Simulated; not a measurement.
# C₃H₁₀Si₂: single points with varied inputs, part 2 of 2

Gaussian basis; the settings change from run to run. The steps go on from the part before.

### 9 wB97X-V/pcseg-2

Set apart from the defaults: charge -1, multiplicity 2, coordinates scaled by 1.05.

Contents of in.yaml:

```yaml
crystal:
  periodic: [false, false, false]
  atoms:
    - {symbol: C, position_ang: [-2.743798, -0.881012, -0.470913]}
    - {symbol: Si, position_ang: [-0.990562, -0.632245, -1.321667]}
    - {symbol: C, position_ang: [0.417055, -0.354435, 0.013496]}
    - {symbol: C, position_ang: [1.187906, 0.816297, 0.105102]}
    - {symbol: Si, position_ang: [2.580897, 1.096045, 1.449374]}
    - {symbol: H, position_ang: [-3.030999, 0.041781, 0.146538]}
    - {symbol: H, position_ang: [-2.732171, -1.789673, 0.229555]}
    - {symbol: H, position_ang: [-3.558288, -1.053602, -1.260167]}
    - {symbol: H, position_ang: [-0.651210, -1.897754, -2.178682]}
    - {symbol: H, position_ang: [-1.003070, 0.617991, -2.261355]}
    - {symbol: H, position_ang: [0.618678, -1.191530, 0.770764]}
    - {symbol: H, position_ang: [0.990396, 1.654165, -0.651365]}
    - {symbol: H, position_ang: [3.966010, 1.348028, 0.770529]}
    - {symbol: H, position_ang: [2.670180, -0.171317, 2.356593]}
    - {symbol: H, position_ang: [2.256088, 2.344129, 2.332753]}
basis:
  gaussian: {orbitals: pcseg-2}
total_charge: -1
magnetization: {spin_polarized: true, initial_magnetization: 1}
hamiltonian: {xc: {name: wB97X-V}}
output: {forces: true}
```

Command:

```console
dft run in.yaml --threads 4 --pin off --events-out ev --progress --plain --max-ram 10444MiB
```

Log, shortened:

```text
Functional definition: wB97X-V
  name "wB97X-V"
  cite "Mardirossian & Head-Gordon, Phys. Chem. Chem. Phys. 16, 9904 (2014) doi:10.1039/C3CP54374A"
  cite "Becke, J. Chem. Phys. 107, 8554 (1997) doi:10.1063/1.475007"
  cite "Vydrov & Van Voorhis, J. Chem. Phys. 133, 244103 (2010) doi:10.1063/1.3521275"
[...]
      + integral(e_c_pw_opposite_spin*poly(b97_u_opposite, cos0, cos1)) + vv10(b, c)
1516 factors; their error is unknown
417 factors; integrals over basis functions are off by at most 1.1e-5 eV
[...]
mean field -19026.03113580 eV, -699.1937479335 hartree, gradient 5.4e-5 eV, S^2 0.753689; 2 other end points of the search recorded, 0 dependent functions left out
[...]
reference -19026.03113272 eV, -699.1937478204 hartree; 29, 28 occupied and 269, 270 virtual orbitals, 1516 factors
Total energy: -19026.03113272 eV, -699.1937478204 hartree
[...]
Atom 5 at    -3.030999     0.041781     0.146538 Å, force     0.487289    -1.259357    -0.851998 eV/Å
Atom 6 at    -2.732171    -1.789673     0.229555 Å, force     0.053577     1.248053    -0.945564 eV/Å
Atom 7 at    -3.558288    -1.053602    -1.260167 Å, force     0.861662     0.172674     1.032026 eV/Å
Atom 8 at    -0.651210    -1.897754    -2.178682 Å, force    -0.681244     0.680275     0.291245 eV/Å
Atom 9 at    -1.003070     0.617991    -2.261355 Å, force    -0.208733    -0.899039     0.503208 eV/Å
Atom 10 at     0.618678    -1.191530     0.770764 Å, force    -0.356250     1.050060    -1.126796 eV/Å
Atom 11 at     0.990396     1.654165    -0.651365 Å, force     0.377053    -1.071139     1.116224 eV/Å
Atom 12 at     3.966010     1.348028     0.770529 Å, force    -0.550485    -0.036068     0.778552 eV/Å
Atom 13 at     2.670180    -0.171317     2.356593 Å, force     0.105295     0.921969    -0.475486 eV/Å
Atom 14 at     2.256088     2.344129     2.332753 Å, force     0.590950    -0.703388    -0.265088 eV/Å
Dipole moment:    -0.484911    -0.135674    -0.023640 e Å
```

Wall time 15 s (4 threads of INTEL XEON PLATINUM 8581C at 2.30GHz, shared host); peak memory 1.5 GiB.

Largest force 2.900 eV/Å, ⟨S²⟩ 0.754.

### 10 r2SCAN50/aug-pcseg-2

Options: D3(BJ) with three-body dispersion.

Contents of in.yaml:

```yaml
crystal:
  periodic: [false, false, false]
  atoms:
    - {symbol: C, position_ang: [-2.613141, -0.839059, -0.448489]}
    - {symbol: Si, position_ang: [-0.943393, -0.602138, -1.258730]}
    - {symbol: C, position_ang: [0.397195, -0.337557, 0.012853]}
    - {symbol: C, position_ang: [1.131339, 0.777426, 0.100097]}
    - {symbol: Si, position_ang: [2.457997, 1.043852, 1.380357]}
    - {symbol: H, position_ang: [-2.886665, 0.039792, 0.139560]}
    - {symbol: H, position_ang: [-2.602067, -1.704451, 0.218623]}
    - {symbol: H, position_ang: [-3.388846, -1.003430, -1.200159]}
    - {symbol: H, position_ang: [-0.620200, -1.807385, -2.074935]}
    - {symbol: H, position_ang: [-0.955305, 0.588563, -2.153672]}
    - {symbol: H, position_ang: [0.589217, -1.134790, 0.734061]}
    - {symbol: H, position_ang: [0.943234, 1.575396, -0.620347]}
    - {symbol: H, position_ang: [3.777153, 1.283836, 0.733837]}
    - {symbol: H, position_ang: [2.543029, -0.163159, 2.244374]}
    - {symbol: H, position_ang: [2.148655, 2.232504, 2.221669]}
basis:
  gaussian: {orbitals: aug-pcseg-2}
hamiltonian: {xc: {name: r2SCAN50}, dispersion: d3bjatm}
output: {forces: true}
```

Same command.

Log, shortened:

```text
Functional definition: r2SCAN50
  name "r2SCAN50"
  cite "Bursch, Neugebauer, Ehlert & Grimme, J. Chem. Phys. 156, 134105 (2022) doi:10.1063/5.0086040"
  cite "Furness, Kaplan, Ning, Perdew & Sun, J. Phys. Chem. Lett. 11, 8208 (2020) doi:10.1021/acs.jpclett.0c02405"
  cite "Furness, Kaplan, Ning, Perdew & Sun, J. Phys. Chem. Lett. 11, 9248 (2020) doi:10.1021/acs.jpclett.0c03077"
  parent r2scan
[...]
2061 factors; their error is unknown
[...]
mean field -19026.30890000 eV, -699.2039555796 hartree, gradient 1.7e-5 eV, S^2 0.000000; 0 other end points of the search recorded, 0 dependent functions left out
[...]
reference -19026.30891601 eV, -699.2039561680 hartree; 28, 28 occupied and 440, 440 virtual orbitals, 2061 factors
Total energy: -19026.43830575 eV, -699.2087111533 hartree
Atom 0 at    -2.613141    -0.839059    -0.448489 Å, force    -0.094525    -0.013109     0.050974 eV/Å
[...]
Atom 5 at    -2.886665     0.039792     0.139560 Å, force     0.087304    -0.273822    -0.183792 eV/Å
Atom 6 at    -2.602067    -1.704451     0.218623 Å, force    -0.000817     0.268444    -0.207140 eV/Å
Atom 7 at    -3.388846    -1.003430    -1.200159 Å, force     0.244898     0.051006     0.233955 eV/Å
Atom 8 at    -0.620200    -1.807385    -2.074935 Å, force    -0.048792     0.185962     0.131351 eV/Å
Atom 9 at    -0.955305     0.588563    -2.153672 Å, force     0.002376    -0.181185     0.143838 eV/Å
Atom 10 at     0.589217    -1.134790     0.734061 Å, force    -0.043465     0.271795    -0.220630 eV/Å
Atom 11 at     0.943234     1.575396    -0.620347 Å, force     0.042341    -0.273459     0.223259 eV/Å
Atom 12 at     3.777153     1.283836     0.733837 Å, force    -0.212918    -0.040223     0.094671 eV/Å
Atom 13 at     2.543029    -0.163159     2.244374 Å, force    -0.018984     0.185983    -0.139728 eV/Å
Atom 14 at     2.148655     2.232504     2.221669 Å, force     0.041274    -0.187974    -0.137901 eV/Å
Dipole moment:    -0.168949    -0.034520     0.041015 e Å
```

Wall time 14 s (4 threads of INTEL XEON PLATINUM 8581C at 2.30GHz, shared host); peak memory 2.8 GiB.

Largest force 0.401 eV/Å, dipole 0.85 D.

### 11 All runs side by side

| level | charge | multiplicity | geometry | functions | energy (eV) | time |
| --- | --- | --- | --- | --- | --- | --- |
| wB97X/STO-3G | 0 | 1 | relaxed, point charge | 43 | -18807.707 | 1.1 s |
| r2SCAN50/def2-mTZVPP | 0 | 1 | shaken, point charge | 161 | -19022.001 | 6 s |
| rPW86-PBE/cc-pVTZ | 0 | 1 | shaken | 298 | -19054.486 | 3.1 s |
| SPW92/def2-TZVP | 0 | 1 | relaxed | 227 | -18935.606 | 8 s |
| B2PLYP/def2-SVP | 0 | 1 | relaxed | 128 | -19010.442 | 1.8 s |
| B3LYP5/aug-pcseg-2 | 0 | 1 | shaken | 468 | -19023.468 | 23 s |
| B3LYP5/ANO-RCC-VTZP | 0 | 1 | relaxed | 298 | -19061.184 | 10 s |
| wB97X-V/pcseg-2 | -1 | 2 | scaled | 298 | -19026.031 | 15 s |
| r2SCAN50/aug-pcseg-2 | 0 | 1 | relaxed | 468 | -19026.438 | 14 s |

### 12 What came out

This closing draws on all 2 parts.

| quantity | value |
| --- | --- |
| runs | 9 |
| quickest | wB97X/STO-3G, 1.1 s |
| slowest | B3LYP5/aug-pcseg-2, 23 s |
| spread of total energies, same state and geometry | 125.6 eV |
| dipole, same state and geometry | 0.85 to 0.91 D |

In words: Run time spans a factor of 21, from wB97X/STO-3G to B3LYP5/aug-pcseg-2. The jobs differ in tasks and options as well as level. The totals spread over 126 eV; they can't be compared across methods or bases. Some of these runs are scalar-relativistic and others not, which shifts the totals of all-electron atoms past neon by several eV an atom and more; core potentials, where a basis has them, take the core out of the total altogether. At the PBE0-D4/def2-TZVP geometry and in the same state, the sound runs without point charges leave forces up to 0.46 eV/Å (SPW92/def2-TZVP). At that geometry and state the dipole changes by 7 % between the lowest and highest value.

Hardware for the timed runs behind this: 4 threads of Intel Xeon Platinum 8581C. The machines were shared with other jobs. The program was a development build.
